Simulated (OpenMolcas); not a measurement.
**Rh⁵⁺ among point charges: CASSCF and CASPT2 levels and susceptibility**

Aim: the splitting of the states of Rh⁵⁺ in the field of 4 point charges, its lowest levels with spin-orbit coupling and its magnetic susceptibility.

The numbers are computed with OpenMolcas 26.06 (state-averaged CASSCF and CASPT2, spin-orbit coupling by RASSI with atomic mean-field integrals), except any that are marked as measured or tabulated.

### 1 What is computed

- Species: Rh⁵⁺ (rhodium, Z = 45, 40 electrons)
- Basis: ANO-RCC-VDZP [6s5p3d1f], 43 functions
- Scalar Hamiltonian: DKH2, point nucleus
- Inactive shells: 1s 2s 2p 3s 3p 3d 4s 4p
- Active space: 4 electrons in 5 orbitals (4d)
- Some configurations of this space: 4d⁴
- Orbitals: optimised for each spin and parity, averaged over all roots

Outer shells as boxes (Hund's rule):

4d4
```
4d [↑ ][↑ ][↑ ][↑ ][  ]
```

The ion sits among 4 point charges of -2 e arranged as a tetrahedron (Td), 1.87 Å from the ion.

The work runs as a chain of OpenMolcas steps in one folder; each step below is one input file. Labels, J, g values, rates, χT and fits are worked out afterwards by a script from the matrices that RASSI stores.

### 2 One- and two-electron integrals

Input file a.inp:

```
&GATEWAY
Coord
1

Rh 0.0 0.0 0.0
Basis=ANO-RCC-VDZP
Group=NoSym
NoMove
AngMom=0.0 0.0 0.0
AMFI
XField
4 Angstrom 0
1.079645 1.079645 1.079645 -2.000000
1.079645 -1.079645 -1.079645 -2.000000
-1.079645 1.079645 -1.079645 -2.000000
-1.079645 -1.079645 1.079645 -2.000000
&SEWARD
```

Launch:

```
$ OMP_NUM_THREADS=1 MOLCAS_MEM=1689 MOLCAS_PROJECT=a pymolcas a.inp > a.log
```

The log of the run:

```text
Basis set label: RH.ANO-RCC...6S5P3D1F.

      Electronic valence basis set:
      ------------------
      Associated Effective Charge  45.000000 au
      Associated Actual Charge     45.000000 au
      Nuclear Model: Point charge

      Shell  nPrim  nBasis  Cartesian Spherical Contaminant
         s      21       6        X
         p      18       5        X
         d      13       3                 X
         f       6       1                 X
                  Relativistic Douglas-Kroll-Hess integrals:
                    - DKH order of Hamiltonian: 2
                    - DKH order of Properties : 0
                  Atomic mean-field integrals
```

### 3 Reference wave functions, quintets, 5 roots

Input file a.inp:

```
&RASSCF
FileOrb=start.orb
Symmetry=1
Spin=5
nActEl=4 0 0
Inactive=18
Ras2=5
CIRoot=5 5 1
SDav=5
CIMx=300
Iter=120 100
PrWF=0.3
OrbListing=Nothing
MaxOrb=0
>>> COPY $Project.JobIph JOB001
```

Launch:

```
$ OMP_NUM_THREADS=1 MOLCAS_MEM=1689 MOLCAS_PROJECT=a pymolcas a.inp > a.log
```

start.orb holds the contracted functions of the basis, ordered by shell, or the orbitals of the step before.

The log of the run, cut to the lines that bear on the results:

```text
[...]
      Number of active orbitals                  5
[...]
      Spin quantum number                      2.0
[...]
      Active orbitals                            5
[...]
      Number of CSFs                             5
      Number of root(s) required                 5
[...]
      Convergence after  7 iterations
[...]
      Natural orbitals and occupation numbers for root  1
      sym 1:   0.000000   1.000000   1.000000   1.000000   1.000000
      Natural orbitals and occupation numbers for root  2
      sym 1:   1.000000   1.000000   1.000000   0.000000   1.000000
      Natural orbitals and occupation numbers for root  3
      sym 1:   1.000000   0.000000   1.000000   1.000000   1.000000
::    RASSCF root number  1 Total energy:  -4785.96656510
::    RASSCF root number  2 Total energy:  -4785.96656510
::    RASSCF root number  3 Total energy:  -4785.96656510
::    RASSCF root number  4 Total energy:  -4785.95310190
::    RASSCF root number  5 Total energy:  -4785.95310190
```

### 4 Reference wave functions, triplets, 45 roots

Input file a.inp:

```
&RASSCF
FileOrb=start.orb
Symmetry=1
Spin=3
nActEl=4 0 0
Inactive=18
Ras2=5
CIRoot=45 45 1
SDav=45
CIMx=300
Iter=120 100
PrWF=0.3
OrbListing=Nothing
MaxOrb=0
>>> COPY $Project.JobIph JOB002
```

The log of the run, cut to the lines that bear on the results:

```text
[...]
      Number of active orbitals                  5
[...]
      Spin quantum number                      1.0
[...]
      Active orbitals                            5
[...]
      Number of CSFs                            45
      Number of root(s) required                45
[...]
      Convergence after  7 iterations
[...]
      Natural orbitals and occupation numbers for root  1
      sym 1:   0.210516   0.207998   0.954918   0.867865   1.758702
      Natural orbitals and occupation numbers for root  2
      sym 1:   0.364674   0.713733   1.561415   0.200332   1.159846
      Natural orbitals and occupation numbers for root  3
      sym 1:   0.200312   0.366808   1.558985   0.711497   1.162398
::    RASSCF root number  1 Total energy:  -4785.87650663
::    RASSCF root number  2 Total energy:  -4785.87650663
::    RASSCF root number  3 Total energy:  -4785.87650663
[...]
::    RASSCF root number 27 Total energy:  -4785.83228593
::    RASSCF root number 28 Total energy:  -4785.83034551
::    RASSCF root number 29 Total energy:  -4785.83034551
::    RASSCF root number 30 Total energy:  -4785.83034551
```

### 5 CASSCF: singlets, 50 roots

Input file a.inp:

```
&RASSCF
FileOrb=start.orb
Symmetry=1
Spin=1
nActEl=4 0 0
Inactive=18
Ras2=5
CIRoot=50 50 1
SDav=50
CIMx=300
Iter=120 100
PrWF=0.3
OrbListing=Nothing
MaxOrb=0
>>> COPY $Project.JobIph JOB003
```

Launch:

```
$ OMP_NUM_THREADS=1 MOLCAS_MEM=1689 MOLCAS_PROJECT=a pymolcas a.inp > a.log
```

The log of the run, cut to the lines that bear on the results:

```text
[...]
      Number of active orbitals                  5
[...]
      Spin quantum number                      0.0
[...]
      Active orbitals                            5
[...]
      Number of CSFs                            50
      Number of root(s) required                50
[...]
      Convergence after  6 iterations
[...]
      Natural orbitals and occupation numbers for root  1
      sym 1:   0.109955   1.835068   1.835068   0.109955   0.109955
      Natural orbitals and occupation numbers for root  2
      sym 1:   1.253303   0.352937   1.593147   0.724226   0.076387
      Natural orbitals and occupation numbers for root  3
      sym 1:   0.076678   1.207981   1.638468   0.303214   0.773658
::    RASSCF root number  1 Total energy:  -4785.83998331
::    RASSCF root number  2 Total energy:  -4785.83099299
::    RASSCF root number  3 Total energy:  -4785.83099299
[...]
::    RASSCF root number 27 Total energy:  -4785.76374586
::    RASSCF root number 28 Total energy:  -4785.76374586
::    RASSCF root number 29 Total energy:  -4785.74813800
::    RASSCF root number 30 Total energy:  -4785.74468606
```

### 6 RASSI: spin-orbit coupling between the states

Input file a.inp:

```
&RASSI
NrOfJobIphs=3 5 45 50
1 2 3 4 5
1 2 3 4 5 6 7 8 9 10 11 12 13 14 15 16 17 18 19 20 21 22 23 24 25 26 27
28 29 30 31 32 33 34 35 36 37 38 39 40 41 42 43 44 45
1 2 3 4 5 6 7 8 9 10 11 12 13 14 15 16 17 18 19 20 21 22 23 24 25 26 27
28 29 30 31 32 33 34 35 36 37 38 39 40 41 42 43 44 45 46 47 48 49 50
IphNames
JOB001
JOB002
JOB003
EJob
SpinOrbit
DIPRint=1.0
SOCoupling=1000.0
Subsets=2
Property=9
'ANGMOM' 1 'ANGMOM' 2 'ANGMOM' 3 'MLTPL  1' 1 'MLTPL  1' 2 'MLTPL  1' 3
'AMFI' 1 'AMFI' 2 'AMFI' 3
SOProperty=3
'ANGMOM' 1 'ANGMOM' 2 'ANGMOM' 3
```

Launch:

```
$ OMP_NUM_THREADS=1 MOLCAS_MEM=1689 MOLCAS_PROJECT=a pymolcas a.inp > a.log
```

The log of the run, cut to the lines that bear on the results:

```text
SPIN-FREE ENERGIES:
  (Shifted by EMIN (a.u.) =      -4785.9665650965)
 SF State       Relative EMIN(au)   Rel lowest level(eV)    D:o, cm**(-1)      L_eff
     1             0.0000000000        0.0000000000              0.0000         2.0
     2             0.0000000000        0.0000000000              0.0000         2.0
     3             0.0000000000        0.0000000000              0.0000         2.0
     4             0.0134631924        0.3663521296           2954.8292         2.0
     5             0.0134631924        0.3663521296           2954.8292         2.0
     6             0.0900584640        2.4506156490          19765.5482         4.5
     7             0.0900584640        2.4506156490          19765.5482         4.5
     8             0.0900584640        2.4506156490          19765.5482         4.5
     9             0.0957042655        2.6042457335          21004.6584         4.8
    10             0.0957042655        2.6042457335          21004.6584         4.8
[...]
Eigenvalues of complex Hamiltonian:
   -----------------------------------
  (Shifted by EMIN (a.u.) =      -4785.9665650965)
 SO State       Relative EMIN(au)   Rel lowest level(eV)    D:o, cm**(-1)     J-value
     1            -0.0118568994        0.0000000000              0.0000         0.6
     2            -0.0091613706        0.0733490748            591.6002         1.1
     3            -0.0091613706        0.0733490748            591.6002         1.1
     4            -0.0091613706        0.0733490748            591.6002         1.1
     5            -0.0059831897        0.1598317828           1289.1303         1.9
     6            -0.0059831897        0.1598317828           1289.1303         1.5
     7            -0.0059831897        0.1598317828           1289.1303         1.7
     8            -0.0028073508        0.2462507601           1986.1463         1.7
     9            -0.0028073508        0.2462507601           1986.1463         2.1
    10            -0.0003546811        0.3129913037           2524.4451         2.3
    11            -0.0003546811        0.3129913037           2524.4451         2.2
[...]
```

Time for these steps: 20 s (1 thread of Arm Neoverse V2, shared host).

Spin-free states, with their symmetry labels:

| state | degeneracy | E (cm-1) | free-ion L (%) |
| --- | --- | --- | --- |
| 5T2 | 3 | 0 | D (100) |
| 5E | 2 | 2955 | D (100) |
| 3T1 | 3 | 19766 | H (76) |
| 3T2 | 3 | 21005 | H (88) |
| 3T1 | 3 | 22223 | H (70) |
| 3E | 2 | 23331 | H (94) |
| 3T1 | 3 | 24770 | P (67) |
| 3T2 | 3 | 24918 | G (58) |
| 3T1 | 3 | 26475 | F (46) |
| 3A2 | 1 | 26829 | F (100) |
| 3T2 | 3 | 27014 | F (57) |
| 1A1 | 1 | 27781 | I (56) |
| 3E | 2 | 27909 | G (93) |
| 3A1 | 1 | 29471 | G (100) |
| 1T1 | 3 | 29755 | I (73) |
| 3T1 | 3 | 29897 | G (64) |
| 1T2 | 3 | 31610 | I (97) |
| 1E | 2 | 33228 | G (54) |
| 1A1 | 1 | 33946 | G (47) |
| 1A2 | 1 | 34085 | I (99) |
| 3T2 | 3 | 34185 | D (97) |
| 1T2 | 3 | 34232 | I (87) |
| 1T1 | 3 | 34879 | G (73) |
| 3E | 2 | 36048 | D (98) |

With spin-orbit coupling:

```tsv
E (cm-1)	Degeneracy	Label	2S+1
0.0	1	A1	5
591.6	3	T1	5
1289	3	T2	5
1986	2	E	5
2524	3	T1	5
3252	3	T2	5
5266	1	A2	5
5579	3	T2	5
5788	2	E	5
5888	3	T1	5
5986	1	A1	5
19131	1	A1	3
21130	3	T1	3
21185	2	E	3
22104	3	T2	3
22367	3	T1	3
22976	3	T2	3
23339	1	A2	3
23592	1	A1	3
23654	3	T1	3
23662	2	E	3
23897	2	E	3
23928	3	T2	3
25060	1	A1	3
```

The table of states holds 24 of 43 computed; the rest, higher up, is left out.

Powder χT (cm³ K/mol): 0.00 at 2 K, 0.01 at 5 K, 0.02 at 10 K, 0.04 at 20 K, 0.11 at 50 K, 0.22 at 100 K, 0.33 at 150 K, 0.44 at 200 K, 0.54 at 250 K, 0.64 at 300 K.

A ligand-field fit to the states below 45000 cm-1 gives 10Dq = -3056 cm-1, B = 1036 cm-1 and C = 4257 cm-1 (C/B = 4.11), with a deviation of 37 cm-1.

Orbitals of the lowest block (energies include the constant potential of the surroundings):

| shell | space | energy (hartree) | mean occupation | ⟨r²⟩ (bohr²) |
| --- | --- | --- | --- | --- |
| 1s | inactive | -857.8931 | 2.000 | 0.00140 |
| 2s | inactive | -127.8014 | 2.000 | 0.0236 |
| 2p | inactive | -114.4090 | 6.000 | 0.0187 |
| 3s | inactive | -24.4943 | 2.000 | 0.172 |
| 3p | inactive | -19.9641 | 6.000 | 0.175 |
| 3d | inactive | -12.6966 | 10.000 | 0.162 |
| 4s | inactive | -4.0244 | 2.000 | 1.08 |
| 4p | inactive | -2.5921 | 6.000 | 1.24 |
| 4d | RAS2 |  | 4.000 | 1.83 |

(Continued in part 2 of 2.)
